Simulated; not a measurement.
# H₁₁HfNO₃Si₃: one molecule under many settings

How do the results and run time of H₁₁HfNO₃Si₃ respond when the settings are drawn wide?

Program: an electronic-structure code, Gaussian basis. Level of theory: the settings change from run to run. These are calculated values, not measurements.

## (1) The geometry

An earlier PBE0-D4 in a triple-zeta def2 set relaxation fixed the geometry. Hf takes a core potential in def2 sets; no spin-orbit term is included.

19 atoms, charge 0, spin multiplicity 1.

Atoms are counted from 1 here; the program's logs count them from 0.

Bond lengths: N1–Hf2 2.033 Å, N1–H9 1.010 Å, N1–H10 1.010 Å, Hf2–O3 1.946 Å, Hf2–O5 1.946 Å, Hf2–O7 1.952 Å, O3–Si4 1.632 Å, Si4–H11 1.487 Å, Si4–H12 1.487 Å, Si4–H13 1.487 Å, O5–Si6 1.632 Å, Si6–H14 1.487 Å, Si6–H15 1.487 Å, Si6–H16 1.487 Å, O7–Si8 1.629 Å, Si8–H17 1.488 Å, Si8–H18 1.487 Å, Si8–H19 1.488 Å. Angles: Hf2–N1–H9 125.7°, Hf2–N1–H10 125.8°, H9–N1–H10 108.5°, N1–Hf2–O3 107.8°, N1–Hf2–O5 107.8°, N1–Hf2–O7 110.7°, O3–Hf2–O5 113.4°, O3–Hf2–O7 108.6°, O5–Hf2–O7 108.6°, Hf2–O3–Si4 177.0°, O3–Si4–H11 110.1°, O3–Si4–H12 110.1°, O3–Si4–H13 109.8°, H11–Si4–H12 109.0°, H11–Si4–H13 108.9°, H12–Si4–H13 108.9°, Hf2–O5–Si6 177.3°, O5–Si6–H14 110.1° and more.

## (2) PBE/x2c-TZVPPall

This run has finite nuclei, D4 dispersion, the search for lower states set to light.

in.yaml reads:

```yaml
crystal:
  periodic: [false, false, false]
  atoms:
    - {symbol: N, position_ang: [1.261846, 2.150054, -0.511088]}
    - {symbol: Hf, position_ang: [0.251564, 0.426543, -0.134671]}
    - {symbol: O, position_ang: [1.298121, -1.045368, -0.858518]}
    - {symbol: Si, position_ang: [2.110823, -2.332015, -1.448987]}
    - {symbol: O, position_ang: [-1.514576, 0.585397, -0.935598]}
    - {symbol: Si, position_ang: [-3.009450, 0.645355, -1.588464]}
    - {symbol: O, position_ang: [0.041895, 0.157105, 1.787322]}
    - {symbol: Si, position_ang: [-0.036971, 0.092400, 3.413464]}
    - {symbol: H, position_ang: [2.264365, 2.239644, -0.597318]}
    - {symbol: H, position_ang: [0.847084, 3.063612, -0.628994]}
    - {symbol: H, position_ang: [1.295244, -3.020629, -2.484154]}
    - {symbol: H, position_ang: [2.412177, -3.291230, -0.353451]}
    - {symbol: H, position_ang: [3.389253, -1.882820, -2.061768]}
    - {symbol: H, position_ang: [-3.152502, -0.401111, -2.635022]}
    - {symbol: H, position_ang: [-3.237078, 1.979269, -2.205383]}
    - {symbol: H, position_ang: [-4.035058, 0.419705, -0.535699]}
    - {symbol: H, position_ang: [1.331867, 0.031635, 3.993578]}
    - {symbol: H, position_ang: [-0.791150, -1.116346, 3.840450]}
    - {symbol: H, position_ang: [-0.727445, 1.298810, 3.944292]}
basis:
  gaussian: {orbitals: x2c-TZVPPall, nuclear_model: gaussian}
hamiltonian: {xc: {name: PBE}, dispersion: d4}
scf: {lower_state_search: light}
output: {forces: true}
```

Started as:

```
> dft run in.yaml --threads 4 --pin off --events-out ev --progress --plain --max-ram 46080MiB --backend cuda --devices 0, --max-vram 37GiB
```

Log (excerpt; [...] marks lines left out):

```text
Functional definition: PBE
  name "PBE"
  cite "Perdew, Burke & Ernzerhof, Phys. Rev. Lett. 77, 3865 (1996) doi:10.1103/PhysRevLett.77.3865"
  parent pbe
[...]
2958 factors; their error is unknown
[...]
mean field -441804.98666794 eV, -16236.0337938709 hartree, gradient 2.8e-5 eV, S^2 0.000000; 0 other end points of the search recorded, 0 dependent functions left out
[...]
reference -441804.98675101 eV, -16236.0337969239 hartree; 78, 78 occupied and 423, 423 virtual orbitals, 2958 factors
Total energy: -441805.44244406 eV, -16236.0505433344 hartree
Relativity: scalar
Atom 0 at     1.261846     2.150054    -0.511088 Å, force    -0.270659    -0.462155     0.084867 eV/Å
Atom 1 at     0.251564     0.426543    -0.134671 Å, force     0.013588     0.021379    -0.021921 eV/Å
Atom 2 at     1.298121    -1.045368    -0.858518 Å, force    -0.315239     0.509810     0.232024 eV/Å
Atom 3 at     2.110823    -2.332015    -1.448987 Å, force     0.173171    -0.286917    -0.130153 eV/Å
Atom 4 at    -1.514576     0.585397    -0.935598 Å, force     0.588144    -0.016576     0.256813 eV/Å
Atom 5 at    -3.009450     0.645355    -1.588464 Å, force    -0.328807     0.005711    -0.143300 eV/Å
Atom 6 at     0.041895     0.157105     1.787322 Å, force     0.030926     0.025695    -0.612445 eV/Å
Atom 7 at    -0.036971     0.092400     3.413464 Å, force    -0.012643    -0.005557     0.348899 eV/Å
Atom 8 at     2.264365     2.239644    -0.597318 Å, force     0.337077     0.029061    -0.024138 eV/Å
Atom 9 at     0.847084     3.063612    -0.628994 Å, force    -0.140428     0.306748    -0.034723 eV/Å
Atom 10 at     1.295244    -3.020629    -2.484154 Å, force    -0.078403    -0.072524    -0.104192 eV/Å
Atom 11 at     2.412177    -3.291230    -0.353451 Å, force     0.031808    -0.099005     0.107821 eV/Å
Atom 12 at     3.389253    -1.882820    -2.061768 Å, force     0.128738     0.044062    -0.061703 eV/Å
Atom 13 at    -3.152502    -0.401111    -2.635022 Å, force    -0.018826    -0.103848    -0.106070 eV/Å
Atom 14 at    -3.237078     1.979269    -2.205383 Å, force    -0.024104     0.133696    -0.062289 eV/Å
Atom 15 at    -4.035058     0.419705    -0.535699 Å, force    -0.106071    -0.022228     0.103629 eV/Å
Atom 16 at     1.331867     0.031635     3.993578 Å, force     0.136677    -0.006734     0.062987 eV/Å
Atom 17 at    -0.791150    -1.116346     3.840450 Å, force    -0.075391    -0.121200     0.045760 eV/Å
Atom 18 at    -0.727445     1.298810     3.944292 Å, force    -0.069558     0.120582     0.058134 eV/Å
Dipole moment:     0.135928     0.228011    -0.109274 e Å
```

Run time: 6 s. Hardware: 1 × H100 (card shared with other runs) with 4 threads of AMD EPYC 7R13, shared host; peak host memory 1.1 GiB.

Largest force 0.643 eV/Å, dipole 1.38 D.

## (3) B3LYP5/def2-mTZVP

This run has charge +1, multiplicity 2, restricted open-shell orbitals, the search for lower states set to off.

in.yaml: that of step 2 with these lines changed.

```diff
@@ -23,5 +23,7 @@
 basis:
-  gaussian: {orbitals: x2c-TZVPPall, nuclear_model: gaussian}
-hamiltonian: {xc: {name: PBE}, dispersion: d4}
-scf: {lower_state_search: light}
+  gaussian: {orbitals: def2-mTZVP}
+total_charge: 1
+magnetization: {spin_polarized: false, initial_magnetization: 1}
+hamiltonian: {xc: {name: B3LYP5}}
+scf: {lower_state_search: off}
 output: {forces: true}
```

Started as:

```
> dft run in.yaml --threads 4 --pin off --events-out ev --progress --plain --max-ram 46080MiB --backend cpu
```

Log (excerpt; [...] marks lines left out):

```text
Functional definition: B3LYP5
  name "B3LYP5"
  cite "Stephens, Devlin, Chabalowski & Frisch, J. Phys. Chem. 98, 11623 (1994) doi:10.1021/j100096a001"
  cite "Becke, Phys. Rev. A 38, 3098 (1988) doi:10.1103/PhysRevA.38.3098"
  cite "Lee, Yang & Parr, Phys. Rev. B 37, 785 (1988) doi:10.1103/PhysRevB.37.785"
  cite "Vosko, Wilk & Nusair, Can. J. Phys. 58, 1200 (1980) doi:10.1139/p80-159"
[...]
2136 factors; integrals over basis functions are off by at most 1.1e-3 eV
[...]
mean field -32745.88408159 eV, -1203.3890440409 hartree, gradient 2.7e-6 eV, S^2 0.750000; 0 other end points of the search recorded, 0 dependent functions left out
[...]
reference -32745.88453292 eV, -1203.3890606270 hartree; 48, 47 occupied and 178, 179 virtual orbitals, 2136 factors
Total energy: -32745.88453292 eV, -1203.3890606270 hartree
[...]
Atom 11 at     2.412177    -3.291230    -0.353451 Å, force    -0.023627     0.172301     0.027568 eV/Å
Atom 12 at     3.389253    -1.882820    -2.061768 Å, force    -0.051341     0.141883     0.086513 eV/Å
Atom 13 at    -3.152502    -0.401111    -2.635022 Å, force     0.131084     0.099817     0.114080 eV/Å
Atom 14 at    -3.237078     1.979269    -2.205383 Å, force     0.143978     0.026922     0.095574 eV/Å
Atom 15 at    -4.035058     0.419705    -0.535699 Å, force     0.157537     0.066312     0.038058 eV/Å
Atom 16 at     1.331867     0.031635     3.993578 Å, force    -0.058617    -0.061149    -0.187575 eV/Å
Atom 17 at    -0.791150    -1.116346     3.840450 Å, force    -0.028373    -0.042934    -0.147814 eV/Å
Atom 18 at    -0.727445     1.298810     3.944292 Å, force    -0.031489    -0.076740    -0.187794 eV/Å
Dipole moment:     0.482431     0.839794    -0.018699 e Å
Checks for a lower state left out: stability, starts, cluster_reference, orbital_swaps, neighbouring_geometries, increment
```

Run time: 12 s. Hardware: 4 threads of AMD EPYC 7R13, shared host; peak memory 0.86 GiB.

Largest force 3.526 eV/Å.

## (4) SPW92/def2-TZVPP

Set apart from the defaults: charge +1, multiplicity 2, atoms shaken by 0.03 Å, a point charge of -1.00 e beside it.

in.yaml reads:

```yaml
crystal:
  periodic: [false, false, false]
  atoms:
    - {symbol: N, position_ang: [1.277499, 2.204319, -0.510979]}
    - {symbol: Hf, position_ang: [0.225183, 0.438013, -0.086638]}
    - {symbol: O, position_ang: [1.254607, -1.037432, -0.881854]}
    - {symbol: Si, position_ang: [2.118799, -2.333272, -1.466292]}
    - {symbol: O, position_ang: [-1.506433, 0.607709, -0.915040]}
    - {symbol: Si, position_ang: [-2.956406, 0.625453, -1.581861]}
    - {symbol: O, position_ang: [0.060599, 0.117518, 1.825153]}
    - {symbol: Si, position_ang: [-0.050427, 0.058129, 3.414445]}
    - {symbol: H, position_ang: [2.243716, 2.249883, -0.539651]}
    - {symbol: H, position_ang: [0.836686, 3.105416, -0.611748]}
    - {symbol: H, position_ang: [1.235951, -3.057589, -2.441278]}
    - {symbol: H, position_ang: [2.380954, -3.241894, -0.350844]}
    - {symbol: H, position_ang: [3.387690, -1.884648, -2.019131]}
    - {symbol: H, position_ang: [-3.138579, -0.412733, -2.610069]}
    - {symbol: H, position_ang: [-3.259327, 2.028727, -2.196858]}
    - {symbol: H, position_ang: [-4.066582, 0.401067, -0.554217]}
    - {symbol: H, position_ang: [1.258777, 0.000522, 3.961747]}
    - {symbol: H, position_ang: [-0.764342, -1.086375, 3.836506]}
    - {symbol: H, position_ang: [-0.725617, 1.317488, 3.926204]}
basis:
  gaussian: {orbitals: def2-TZVPP, point_charges: [{charge: -1.00, position_ang: [6.125, -0.007, 0.340]}]}
total_charge: 1
magnetization: {spin_polarized: true, initial_magnetization: 1}
hamiltonian: {xc: {name: SPW92}}
output: {forces: true}
```

Started as:

```
> dft run in.yaml --threads 4 --pin off --events-out ev --progress --plain --max-ram 46080MiB --backend cuda --devices 0, --max-vram 37GiB
```

Log (excerpt; [...] marks lines left out):

```text
Functional definition: SPW92
  name "SPW92"
  cite "Dirac, Proc. Camb. Phil. Soc. 26, 376 (1930) doi:10.1017/S0305004100016108"
  cite "Slater, Phys. Rev. 81, 385 (1951) doi:10.1103/PhysRev.81.385"
  cite "Perdew & Wang, Phys. Rev. B 45, 13244 (1992) doi:10.1103/PhysRevB.45.13244"
[...]
2479 factors; their error is unknown
[...]
mean field -32601.58422715 eV, -1198.0861222002 hartree, gradient 1.9e-6 eV, S^2 0.752601; 10 other end points of the search recorded, 0 dependent functions left out
[...]
reference -32601.58429827 eV, -1198.0861248139 hartree; 48, 47 occupied and 412, 413 virtual orbitals, 2479 factors
Total energy: -32601.58429827 eV, -1198.0861248139 hartree
Atom 0 at     1.277499     2.204319    -0.510979 Å, force    -2.928065    -1.132918     0.345626 eV/Å
Atom 1 at     0.225183     0.438013    -0.086638 Å, force     0.778697    -1.300596    -0.110564 eV/Å
[...]
Atom 9 at     0.836686     3.105416    -0.611748 Å, force    -0.091244     0.762792    -0.163142 eV/Å
Atom 10 at     1.235951    -3.057589    -2.441278 Å, force     0.142825     0.156625     0.006860 eV/Å
Atom 11 at     2.380954    -3.241894    -0.350844 Å, force     0.212704    -0.381399     0.666600 eV/Å
Atom 12 at     3.387690    -1.884648    -2.019131 Å, force     0.721762     0.346655    -0.272532 eV/Å
Atom 13 at    -3.138579    -0.412733    -2.610069 Å, force     0.211012    -0.228591    -0.282646 eV/Å
Atom 14 at    -3.259327     2.028727    -2.196858 Å, force     0.336785    -0.764975     0.335199 eV/Å
Atom 15 at    -4.066582     0.401067    -0.554217 Å, force     0.492702     0.091368    -0.148041 eV/Å
Atom 16 at     1.258777     0.000522     3.961747 Å, force     1.315626    -0.074671     0.553968 eV/Å
Atom 17 at    -0.764342    -1.086375     3.836506 Å, force    -1.051728    -1.347955     0.380483 eV/Å
Atom 18 at    -0.725617     1.317488     3.926204 Å, force    -0.061980    -0.259426    -0.166067 eV/Å
Dipole moment:     1.115223     0.235242    -0.146791 e Å
```

Wall time 18 s (1 × H100 (card shared with other runs) with 4 threads of AMD EPYC 7R13, shared host); peak host memory 1 GiB.

Largest force 3.159 eV/Å, ⟨S²⟩ 0.753.

[end of part 1 of 2]
